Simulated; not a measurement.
# the adsorbate over Tl (100): the energy landscape, part 2 of 4

This session takes Tl and sets out to lift an adatom of C off its best place.

DFT PBEsol, scalar-relativistic, plane waves, PAW. Earlier steps stand in the parts before.

## 4. Height changed by +0.70 Å

Input file input.yaml:

```yaml
crystal:
  lattice:
    - [3.8507104429, 0.0, 0.0]
    - [0.0, 3.8507104429, 0.0]
    - [0.0, 0.0, 24.7760656643]
  atoms:
    - { symbol: Tl, position: [0.5, 0.5, 0.3430730333] }
    - { symbol: Tl, position: [0.0, 0.0, 0.4207833223] }
    - { symbol: Tl, position: [0.5, 0.5, 0.4980820583] }
    - { symbol: Tl, position: [0.0, 0.0, 0.5703402894] }
    - { symbol: C, position: [0.25, 0.5, 0.6086059089] }
basis:
  ecutwfc: 420
kpoints:
  mp_grid: { grid: [8, 8, 1] }
hamiltonian:
  xc: pbesol
scf:
  occupations: { method: gaussian, width: 0.1 }
output:
  forces: true
  stress: true
  eigenvalues: true
  write_density: true
  write_potential: true
  elf: true
  volumetric_format: npy
efield:
  axis: 3
  dipole_correction: true
  ramp_width: 0.04
```

The run is started by

```sh
$ dft run input.yaml --threads 1 --pin off --max-ram 3072MiB --backend cpu --events-out ev --progress --plain --runs-dir out
```

Standard output:

```text
[... 34 lines left out ...]
SCF 1 converged in 8 iterations: F = -45423.300354 eV  dr2 = 2.18e-8
WARN: The output density's exchange-correlation potential varies sharply where the density is thin. Do not read a vacuum level from v_tot or v_xc, or from such a field of the output density. On a cell that repeats whose density bears no net charge and no dipole along the vacuum's axis use v_es (v_loc + v_h of the components); under efield.dipole_correction with no amplitude use v_es + v_field, which holds any external_charges[].barrier, or the levels of the report's work_function block, which leave it out; under a non-zero efield.amplitude the vacuum is tilted and has no level; on a cell that repeats and bears such a dipole with no correction it is tilted too, and efield.dipole_correction with no amplitude gives each side of its ramp a level where efield: is served; in a cell that repeats whose density bears a net charge (total_charge, or a fill off its count) it is curved and has none; of a slab under crystal.periodic whose density bears no net charge use v_es, which has a level on each side, short of where the two are joined; of another it falls or rises all the way out and has none; of a slab beside external_charges read slab_vacuum_level instead, which it has where they leave it neutral. The grid or the basis barely resolves most such structure, and the values can differ between equally converged runs; as a rule a tighter scf.convergence.dr2_threshold does not remove it. Where the density itself ripples (under the LDA too) a higher basis.ecutwfc lessens it. The files hold the spikes' plane waves up to the density's cutoff. Files: v_tot_of_output_density and the like, and their columns of v_z.tsv (output.write_potential); v_xc_of_output_density and the like, and their columns of v_comp_z.tsv (output.write_potential_components). Measured: with its Gaussian average of σ = 0.25 Å subtracted twice, the exchange-correlation potential is over 0.1 eV at 16 of the grid points where the equally averaged density (valence and model cores) is under 1e-3 e/Å³, and 0.194 eV at the most among them, at an averaged density of 1.9e-7 e/Å³. The input density's (outcome.potential() and, of a run that writes arrays, v_tot and v_xc) is over 0.1 eV, so measured, at 3 points of its own thin density, 0.103 eV at the most. See output.write_potential in the manual, Limitations
SCF converged after 8 iterations
Free energy (F): -45423.300354 eV
Harris-Foulkes:  -45423.300354 eV  (|F-HF|=1.18e-8)
Internal energy: -45423.275617 eV  (E = F + TS)
E sigma→0 (E₀):  -45423.287986 eV
Entropy (-TS):   -0.024737 eV (-4.947 meV/atom)
Fermi energy:    0.301633 eV
Dipole field:    D = -0.094119 V/Å  (p = -0.191086 e·Å, saw-weighted, corrected)
Work function:   Φ+ = 5.6864 eV   Φ− = 3.3545 eV
Levels:          The Fermi level and band energies are counted from a zero that moves with the ramp; work functions are not
--- Per-component energies (eV) ---
  E_band       = -506.923871
  E_kinetic    = 1409.972434
  E_local      = -40280.904190  (includes V_loc(G=0)·N_el)
  E_nonlocal   = 1304.821734
  E_hartree    = 19391.226046
  E_xc         = -956.826326
  E_vxc        = -620.297351  (∫ρ·V_xc dr)
  E_paw        = -40165.440735  (= ΣΔE_a)
  E_vpaw       = -1102.073306  (= ΣTr[D̂ρ^β])
  E_aug_tail   = 0.000137  (compensation charges beyond the density's cutoff)
  E_efield     = 0.008992  (sawtooth field / dipole correction)
  E_vefield    = -0.898365  (∫n·V_field dr)
  E_ewald      = 13873.692130
  E_core_change = 0.174161  (= ΣΔE_core)
  E_smearing   = -0.024737  (= −TS)
  E_closure    = 0.000000  (closes the sum)
  Σ components = -45423.300354   (vs F -45423.300354, Δ=0.00e0)
--- Forces (eV/Å), atoms counted from 1 ---
  atom   1  Tl    -0.01110778     0.00000000     0.16182696
  atom   2  Tl    -0.04702415     0.00000000    -0.03836320
  atom   3  Tl     0.13783643     0.00000000     0.33659738
  atom   4  Tl     0.28997993     0.00000000     1.26458918
  atom   5  C     -0.36967474     0.00000000    -1.72462483
  max |Σ_I F_I| component: 2.55e-5 eV/Å
--- Stress (GPa, compression-positive) ---
       -0.588829       0.000000      -0.157217
        0.000000      -0.499648       0.000000
       -0.157217       0.000000      -1.311263
  P = ⅓ Tr σ = -0.7999 GPa (-7.999 kbar)
--- Band table (eV; the first three rows and the last of 25) ---
  k-point 0: bands = ["-11.5853", "-11.5344", "-11.4729", "-11.3918", "-11.3872", "-11.3392", "-11.2875", "-11.1772", "-11.1509", "-11.1490", "-11.1310", "-11.0349", "-10.9238", "-10.9145", "-10.8922", "-10.8747", "-10.6934", "-10.6507", "-10.5628", "-10.4860", "-9.8673", "-8.7781", "-6.8024", "-4.2533", "-1.7904", "-0.2054", "0.1770", "1.1072", "1.5298", "2.5227", "2.5876", "3.5501", "3.6882", "4.1783"]
  k-point 1: bands = ["-11.5398", "-11.5253", "-11.4418", "-11.4023", "-11.3888", "-11.3610", "-11.3008", "-11.2023", "-11.1692", "-11.1316", "-11.1235", "-11.0330", "-10.9202", "-10.9007", "-10.8886", "-10.8477", "-10.7288", "-10.6473", "-10.5466", "-10.4950", "-9.7547", "-8.6072", "-6.6312", "-4.1853", "-2.4906", "-0.4090", "0.4570", "0.7287", "1.2328", "2.3800", "2.6267", "2.9083", "3.9059", "4.3869"]
  k-point 2: bands = ["-11.5127", "-11.4767", "-11.4397", "-11.4111", "-11.3742", "-11.3612", "-11.3545", "-11.2028", "-11.1768", "-11.1478", "-11.0723", "-11.0552", "-10.9150", "-10.8947", "-10.8767", "-10.8223", "-10.7208", "-10.6509", "-10.5159", "-10.5079", "-9.3858", "-8.1014", "-6.1651", "-4.2421", "-3.8515", "-1.0327", "0.0267", "0.5524", "0.8967", "1.5354", "2.9715", "3.4669", "3.6851", "4.4476"]
  k-point 24: bands = ["-11.5415", "-11.5415", "-11.5239", "-11.4638", "-11.4061", "-11.2987", "-11.2726", "-11.2725", "-11.1472", "-11.1092", "-10.9730", "-10.9672", "-10.9471", "-10.9241", "-10.8357", "-10.8040", "-10.6155", "-10.6152", "-10.5701", "-10.4856", "-7.4546", "-4.9617", "-4.5764", "-4.3289", "-4.1295", "-2.0134", "-1.9730", "-0.9580", "-0.6441", "0.2026", "0.9601", "1.2637", "2.2360", "2.5688"]
```

Run time: 42 s. Hardware: 1 thread of an x86-64 CPU, shared host; peak memory 0.66 GiB.

Read from this run: work function 5.69 eV (top face), 3.35 eV (bottom face); dipole along +c -0.191 e·Å per cell.

Density in a lattice plane of the grid's cell (edges 3.85 and 24.78 Å, at 0.500 of the third edge), which holds Tl and C.

Values in e/Å³, 12 rows by 6 columns:
```
0.00 0.00 0.00 0.00 0.00 0.00
0.00 0.00 0.00 0.00 0.00 0.00
0.00 0.00 0.00 0.00 0.00 0.00
0.02 0.04 0.04 0.02 0.01 0.01
0.20 0.69 0.69 0.18 0.05 0.07
0.07 0.24 2.68 9.04 2.67 0.24
0.07 0.07 0.07 0.07 0.07 0.07
0.06 0.23 2.29 7.12 2.29 0.22
0.00 0.00 0.01 0.01 0.01 0.00
0.00 0.00 0.00 0.00 0.00 0.00
0.00 0.00 0.00 0.00 0.00 0.00
0.00 0.00 0.00 0.00 0.00 0.00
```
Columns run along the first of these edges and rows up along the second, over one cell in 6 and 12 even steps from the bottom left corner. Atoms in the plane (fractional): Tl at (0.50, 0.34), Tl at (0.50, 0.50), C at (0.25, 0.61).

ELF in the same plane.

Ten even steps from ' ' (0.00) to '@' (0.83):
```
            
            
            
            
            
            
++@@@@##    
##++**@@....
..::::--::..
..----  ----
....--====::
......::....
..----  ----
  ====++==--
    ::::..  
            
            
            
            
            
```
Columns run along the first of these edges and rows up along the second, over one cell in 6 and 20 even steps from the bottom left corner. Atoms in the plane (fractional): Tl at (0.50, 0.34), Tl at (0.50, 0.50), C at (0.25, 0.61).

Both are smooth fields of the valence electrons: close to the nuclei they are not physical.

Outside the cores ELF peaks at 0.89 beside C, off the lines to its neighbours, 0.8 Å from C.

## 5. The same system, input altered

Changes to input.yaml since step 4:

```diff
@@ -14,3 +14,3 @@
 kpoints:
-  mp_grid: { grid: [8, 8, 1] }
+  mp_grid: { grid: [8, 8, 1], shift: [0.5, 0.5, 0.0] }
 hamiltonian:
@@ -19,10 +19,7 @@
   occupations: { method: gaussian, width: 0.1 }
+  convergence: { dr2_threshold: 0.0001 }
 output:
   forces: true
+  eigenvalues: true
   stress: true
-  eigenvalues: true
-  write_density: true
-  write_potential: true
-  elf: true
-  volumetric_format: npy
 efield:
```

The run is started by

```sh
$ dft run input.yaml --threads 1 --pin off --max-ram 3072MiB --backend cpu --events-out ev --progress --plain --runs-dir out
```

Standard output (excerpt; [...] marks lines left out):

```text
Warning: scf.convergence.dr2_threshold = 1e-4 eV is looser than this run's default, which is 1e-7 eV or tighter. The error in the forces grows as the threshold's square root, so leave the key out unless less accurate forces are enough
Warning: output.stress: scf.convergence.dr2_threshold = 1e-4 eV is looser than the 5e-10 eV advised for a printed stress (1e-10 eV for each atom of the cell: 5). What an SCF threshold leaves in a stress goes as its square root, and in the free energy as the threshold itself, and one [...]
Warning: RAYON_NUM_THREADS=1 ignored (pool sized by the plan → 1); use --threads N
[...]
Pseudopotentials: kind: paw
[...]
Work function:   Φ+ = 5.6535 eV   Φ− = 3.3658 eV
Levels:          The Fermi level and band energies are counted from a zero that moves with the ramp; work functions are not
[...]
--- Forces (eV/Å), atoms counted from 1 ---
  atom   1  Tl    -0.04115966     0.00000000     0.17237409
  atom   2  Tl    -0.10671830     0.00000000    -0.02539374
  atom   3  Tl     0.15616921     0.00000000     0.34162599
  atom   4  Tl     0.38314215     0.00000000     1.26371833
  atom   5  C     -0.39103295     0.00000000    -1.75283018
[...]
--- Stress (GPa, compression-positive) ---
       -0.671972       0.000000      -0.010104
        0.000000      -0.285096       0.000000
       -0.010102       0.000000      -1.373887
  P = ⅓ Tr σ = -0.7770 GPa (-7.770 kbar)
--- Band table (eV; the first three rows and the last of 16) ---
[...]
```

Run time: 20 s. Hardware: 1 thread of an x86-64 CPU, shared host; peak memory 0.59 GiB.

## 6. Checking the result

The program finished normally, with warnings (force scf threshold loose, stress scf threshold loose). Its log warns: «scf.convergence.dr2_threshold = 1e-4 eV is looser than this run's default, which is 1e-7 eV or tighter. The error in the forces grows as the threshold's square root ...»

The suspect setting: scf.convergence.dr2_threshold is 0.0001. With so loose a criterion, "converged" says little: forces and stress carry the leftover error to first order.

To undo it: delete scf.convergence.dr2_threshold (the default then holds).

| run | ending | energy change | gap (eV) | force (eV/Å) | cycles | time |
| --- | --- | --- | --- | --- | --- | --- |
| step 4 | converged | 0 | 0.00 | 1.76 | 8 | 42 s |
| altered | converged | -3.3 meV/atom | 0.00 | 1.80 | 6 | 20 s |

Changing the k-point mesh and convergence setting moves the energy by -3.3 meV/atom, and the largest force goes from 1.76 to 1.80 eV/Å. The energy is not variational in the mesh, so the sign tells nothing. Of the settings changed, the mesh is the one that moves energies this far.

## 7. C moved by +1.20 Å along the normal

Changes to input.yaml since step 4:

```diff
@@ -10,3 +10,3 @@
     - { symbol: Tl, position: [0.0, 0.0, 0.5703402894] }
-    - { symbol: C, position: [0.25, 0.5, 0.6086059089] }
+    - { symbol: C, position: [0.25, 0.5, 0.6287866755] }
 basis:
@@ -23,6 +23,2 @@
   eigenvalues: true
-  write_density: true
-  write_potential: true
-  elf: true
-  volumetric_format: npy
 efield:
```

The run is started by

```sh
$ dft run input.yaml --threads 1 --pin off --max-ram 3072MiB --backend cpu --events-out ev --progress --plain --runs-dir out
```

Standard output:

```text
Warning: RAYON_NUM_THREADS=1 ignored (pool sized by the plan → 1); use --threads N
Engine: dft, x86_64-unknown-linux-gnu
Pseudopotentials: kind: paw
Pseudopotential: Tl, paw, valence charge 13, recommended cutoff 420 eV (normal), Tl.paw
Pseudopotential: C, paw, valence charge 4, recommended cutoff 420 eV (normal), C.paw
Functional definition: PBEsol
  exchange = pbesol_x
  correlation = pbesol_c
Crystal: 5 atoms, lattice volume = 367.379 Å³
Basis set: ecut = 420 eV, 7243 PW (Γ), exchange–correlation on 54×54×360 points (8 copies of the dense FFT grid, shifted against one another)
Bands: 34, of which v1, the nominal top of the filled ones, is band 28 counted from 1 (27 counted from 0)
Symmetry: 2 space group operations
Space group: Pm (ITA 6), of the structure as read, at distance tolerance 7.2e-5 Å
k-points: 25 of 64 (time reversal used)
Non-local potential: Tl, projectors of the file, l = 0: 2, l = 1: 2, l = 2: 2, l = 3: 1
Non-local potential: C, projectors of the file, l = 0: 2, l = 1: 2, l = 2: 1
PAW form: soft (Blöchl's): semilocal exchange-correlation on the pseudo side does not see the compensation charge
PAW frozen core: Tl, regenerated for the run's functional, and the local potential with it (the file was generated under x = pbe(κ = 0.804, μ = 0.2195149727645171), c = pbe(β = 0.06672455060314922))
PAW frozen core: C, regenerated for the run's functional, and the local potential with it (the file was generated under x = pbe(κ = 0.804, μ = 0.2195149727645171), c = pbe(β = 0.06672455060314922))
PAW one-centre angular grid: Tl, 590 points (default); XC on 64 Gauss nodes
PAW one-centre angular grid: C, 110 points (default); XC on 64 Gauss nodes
Initial density: superposition of atomic densities (neutral atoms: chi_scale 0, normalization atom), corrected by the library's trained network
Initial wavefunctions: pseudopotential atomic-orbital guess
Functional: x = pbesol(κ = 0.804, μ = 0.12345679012345678), c = pbesol(β = 0.046)
SCF iter   1: F=—  HF=-45422.470762 eV  |F-HF|=—  |Δ(HF+E_count)|=         —  Δρ=7.79e-3  dr2=1.78e0  ethr=1.77e-3  p=-0.217 e·Å  D=-1.07e-1 V/Å  ΔV_dip=2.65 eV  dr2_dipole=6.68e-1  V_vac-E_F(+/−)=6.05/3.40 eV  ⟨swp⟩=7.8  Hψ=4145  notcnv=0
efield: sawtooth ramp at fractional position 0.9659 (placed from the atoms, in the widest stretch of the axis that holds none; the zero of the levels goes with the place), width 0.0400; the density the first Hamiltonian is built on has a dipole p = -0.217 e·Å; the dipole correction subtracts the counter field D = -1.07e-1 V/Å, which shifts the + side's vacuum level by +2.65 eV against the − side's; the planar-averaged density in the ramp window peaks in size at 3.8e-6 e/Å³
preconditioner: auto → LDOS  [metal: Δε(μ)=0.063 eV  Ē_g=11.198 eV  σ=0.100 eV  W_gap=0.34  n_scr=50 (ndim 8)  ℏωp=14.5 eV  f_vac=0.591  D(μ)=4.54/eV (n_scr^D=10)  β→1.0]
SCF iter   2: F=—  HF=-45422.418536 eV  |F-HF|=—  |Δ(HF+E_count)|=   5.22e-2  Δρ=2.10e-3  dr2=2.10e-2  ethr=1.77e-3  p=-0.198 e·Å  D=-9.77e-2 V/Å  ΔV_dip=2.42 eV  dr2_dipole=1.65e-4  V_vac-E_F(+/−)=5.94/3.52 eV  ⟨swp⟩=1.1  Hψ=1053  notcnv=0  defer=12
SCF iter   3: F=—  HF=-45422.417104 eV  |F-HF|=—  |Δ(HF+E_count)|=   1.43e-3  Δρ=9.69e-4  dr2=5.15e-3  ethr=3.75e-5  p=-0.199 e·Å  D=-9.82e-2 V/Å  ΔV_dip=2.43 eV  dr2_dipole=4.55e-4  V_vac-E_F(+/−)=5.95/3.51 eV  ⟨swp⟩=2.9  Hψ=1536  notcnv=0  defer=17
SCF iter   4: F=—  HF=-45422.416657 eV  |F-HF|=—  |Δ(HF+E_count)|=   4.47e-4  Δρ=3.39e-4  dr2=9.77e-4  ethr=9.19e-6  p=-0.200 e·Å  D=-9.85e-2 V/Å  ΔV_dip=2.44 eV  dr2_dipole=6.29e-5  V_vac-E_F(+/−)=5.96/3.52 eV  ⟨swp⟩=2.8  Hψ=1542  notcnv=0  defer=17
SCF iter   5: F=—  HF=-45422.416589 eV  |F-HF|=—  |Δ(HF+E_count)|=   6.82e-5  Δρ=1.62e-4  dr2=1.73e-4  ethr=1.75e-6  p=-0.201 e·Å  D=-9.89e-2 V/Å  ΔV_dip=2.45 eV  dr2_dipole=5.18e-6  V_vac-E_F(+/−)=5.97/3.52 eV  ⟨swp⟩=2.8  Hψ=1510  notcnv=0  defer=17
SCF iter   6: F=—  HF=-45422.416565 eV  |F-HF|=—  |Δ(HF+E_count)|=   2.40e-5  Δρ=4.67e-5  dr2=1.04e-5  ethr=3.09e-7  p=-0.201 e·Å  D=-9.91e-2 V/Å  ΔV_dip=2.45 eV  dr2_dipole=1.09e-7  V_vac-E_F(+/−)=5.97/3.52 eV  ⟨swp⟩=2.8  Hψ=1550  notcnv=0  defer=17
SCF iter   7: F=—  HF=-45422.416346 eV  |F-HF|=—  |Δ(HF+E_count)|=   2.19e-4  Δρ=1.20e-5  dr2=6.55e-7  ethr=1.85e-8  p=-0.201 e·Å  D=-9.92e-2 V/Å  ΔV_dip=2.46 eV  dr2_dipole=3.17e-8  V_vac-E_F(+/−)=5.98/3.52 eV  ⟨swp⟩=2.0  Hψ=1482  notcnv=0  defer=16
SCF iter   8: F=—  HF=-45422.416346 eV  |F-HF|=—  |Δ(HF+E_count)|=   3.90e-8  Δρ=4.21e-6  dr2=1.61e-7  ethr=1.79e-10  p=-0.201 e·Å  D=-9.92e-2 V/Å  ΔV_dip=2.46 eV  dr2_dipole=9.50e-9  V_vac-E_F(+/−)=5.98/3.52 eV  ⟨swp⟩=10.7  Hψ=4459  notcnv=0
SCF iter   9: F=-45422.416346 eV  HF=-45422.416346 eV  |F-HF|=1.04e-8  |Δ(HF+E_count)|=   1.19e-8  Δρ=1.52e-6  dr2=2.27e-8  ethr=1.79e-10  p=-0.201 e·Å  D=-9.92e-2 V/Å  ΔV_dip=2.46 eV  dr2_dipole=7.76e-12  V_vac-E_F(+/−)=5.98/3.52 eV  ⟨swp⟩=4.8  Hψ=3191  notcnv=0
SCF 1 converged in 9 iterations: F = -45422.416346 eV  dr2 = 2.27e-8
SCF converged after 9 iterations
Free energy (F): -45422.416346 eV
Harris-Foulkes:  -45422.416346 eV  (|F-HF|=1.04e-8)
Internal energy: -45422.384213 eV  (E = F + TS)
E sigma→0 (E₀):  -45422.400280 eV
Entropy (-TS):   -0.032133 eV (-6.427 meV/atom)
Fermi energy:    0.150236 eV
Dipole field:    D = -0.099231 V/Å  (p = -0.201464 e·Å, saw-weighted, corrected)
Work function:   Φ+ = 5.9774 eV   Φ− = 3.5189 eV
Levels:          The Fermi level and band energies are counted from a zero that moves with the ramp; work functions are not
--- Per-component energies (eV) ---
  E_band       = -512.746723
  E_kinetic    = 1405.413362
  E_local      = -39486.466402  (includes V_loc(G=0)·N_el)
  E_nonlocal   = 1305.153303
  E_hartree    = 18991.894055
  E_xc         = -955.569680
  E_vxc        = -618.496031  (∫ρ·V_xc dr)
  E_paw        = -40164.061776  (= ΣΔE_a)
  E_vpaw       = -1100.016722  (= ΣTr[D̂ρ^β])
  E_aug_tail   = 0.000136  (compensation charges beyond the density's cutoff)
  E_efield     = 0.009996  (sawtooth field / dipole correction)
  E_vefield    = -2.136893  (∫n·V_field dr)
  E_ewald      = 13481.068633
  E_core_change = 0.174161  (= ΣΔE_core)
  E_smearing   = -0.032133  (= −TS)
  E_closure    = -0.000000  (closes the sum)
  Σ components = -45422.416346   (vs F -45422.416346, Δ=0.00e0)
--- Forces (eV/Å), atoms counted from 1 ---
  atom   1  Tl     0.08353633     0.00000000     0.03791654
  atom   2  Tl    -0.09721584     0.00000000    -0.02365125
  atom   3  Tl     0.11906079     0.00000000     0.16091729
  atom   4  Tl     0.40056957     0.00000000     1.53694452
  atom   5  C     -0.50595589     0.00000000    -1.71213135
  max |Σ_I F_I| component: 5.04e-6 eV/Å
--- Stress (GPa, compression-positive) ---
       -0.978149       0.000000      -0.460525
        0.000000      -1.323698       0.000000
       -0.460525       0.000000      -1.261826
  P = ⅓ Tr σ = -1.1879 GPa (-11.879 kbar)
--- Band table (eV; the first three rows and the last of 25) ---
  k-point 0: bands = ["-11.6525", "-11.6117", "-11.4785", "-11.4768", "-11.4696", "-11.4405", "-11.3469", "-11.2946", "-11.2934", "-11.2559", "-11.2027", "-11.0934", "-11.0435", "-11.0356", "-10.9826", "-10.9392", "-10.8234", "-10.7202", "-10.7161", "-10.6389", "-9.8029", "-8.9102", "-7.2456", "-4.8179", "-2.3370", "0.1676", "0.5014", "0.7987", "1.3332", "2.2364", "2.3534", "3.0508", "3.5772", "4.0087"]
  k-point 1: bands = ["-11.6260", "-11.5842", "-11.4978", "-11.4952", "-11.4641", "-11.4351", "-11.3452", "-11.3345", "-11.3065", "-11.2645", "-11.1708", "-11.1031", "-11.0401", "-11.0172", "-11.0010", "-10.9261", "-10.8168", "-10.7449", "-10.6975", "-10.6445", "-9.6583", "-8.7456", "-7.0830", "-4.7375", "-2.6852", "-0.2679", "0.4869", "0.6674", "0.9323", "1.9911", "2.3438", "2.7277", "3.7798", "3.9756"]
  k-point 2: bands = ["-11.5991", "-11.5438", "-11.5188", "-11.5071", "-11.4863", "-11.4418", "-11.3832", "-11.3374", "-11.2825", "-11.2728", "-11.1577", "-11.1040", "-11.0513", "-11.0134", "-10.9947", "-10.9549", "-10.7887", "-10.7613", "-10.6650", "-10.6485", "-9.2217", "-8.2705", "-6.6370", "-4.6204", "-3.7661", "-0.9834", "-0.3964", "0.4212", "0.8094", "1.1685", "2.8448", "3.0455", "3.3152", "4.3109"]
  k-point 24: bands = ["-11.6356", "-11.6347", "-11.5679", "-11.5636", "-11.4339", "-11.4253", "-11.4211", "-11.2599", "-11.2110", "-11.1908", "-11.0872", "-11.0852", "-11.0612", "-11.0252", "-11.0066", "-10.9523", "-10.7745", "-10.7260", "-10.7156", "-10.6185", "-7.7082", "-4.7245", "-4.6837", "-4.2793", "-4.2420", "-2.1064", "-2.1044", "-0.9390", "-0.7453", "0.0389", "0.4593", "0.9471", "2.1337", "2.1574"]
```

It took 32 s on 1 thread of an x86-64 CPU, shared host; peak memory 0.66 GiB.

From the log: work function 5.98 eV (top face), 3.52 eV (bottom face); dipole along +c -0.201 e·Å per cell.

[end of part 2 of 4]
